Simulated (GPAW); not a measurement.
# HfB: equation of state with PBEsol

The system is HfB.

```
Hf B
1.0
     0.00000    2.31000    2.31000
     2.31000    0.00000    2.31000
     2.31000    2.31000    0.00000
Hf B
1 1
Direct
  0.50000 0.50000 0.50000
  0.00000 0.00000 0.00000
```

| Property | Result |
| --- | --- |
| Program | GPAW 26.7.0 |
| Task | equation of state |
| Functional | PBEsol |
| Potentials or basis | PAW data sets generated in the run's folder for this functional |
| Cutoff | 800 eV |
| Basis | pw |
| k mesh | 10 × 10 × 10 |
| Occupations | fermi-dirac, width 0.05 eV |
| Spin | no spin polarisation |

| Quantity | Value |
| --- | --- |
| Equilibrium volume | 13.82 Å³/atom (rough: see the caveat) |
| Bulk modulus | 181 GPa (rough) |

Energy against volume, from the lowest point:
```
volume (Å³/atom)  energy (meV/atom)
          11.587             244.49
          11.833             181.12
          12.080             127.89
          12.326              83.93
          12.573              48.44
          12.819              20.68
          13.066               0.00
```

Run time: 2.2 min on 1 thread of Arm Neoverse V2, with other jobs on the host, peak memory 0.26 GiB.

Caveat: the minimum lies near or beyond the end of the volumes run. The run has no spin-orbit coupling, so splittings on Hf are missing.
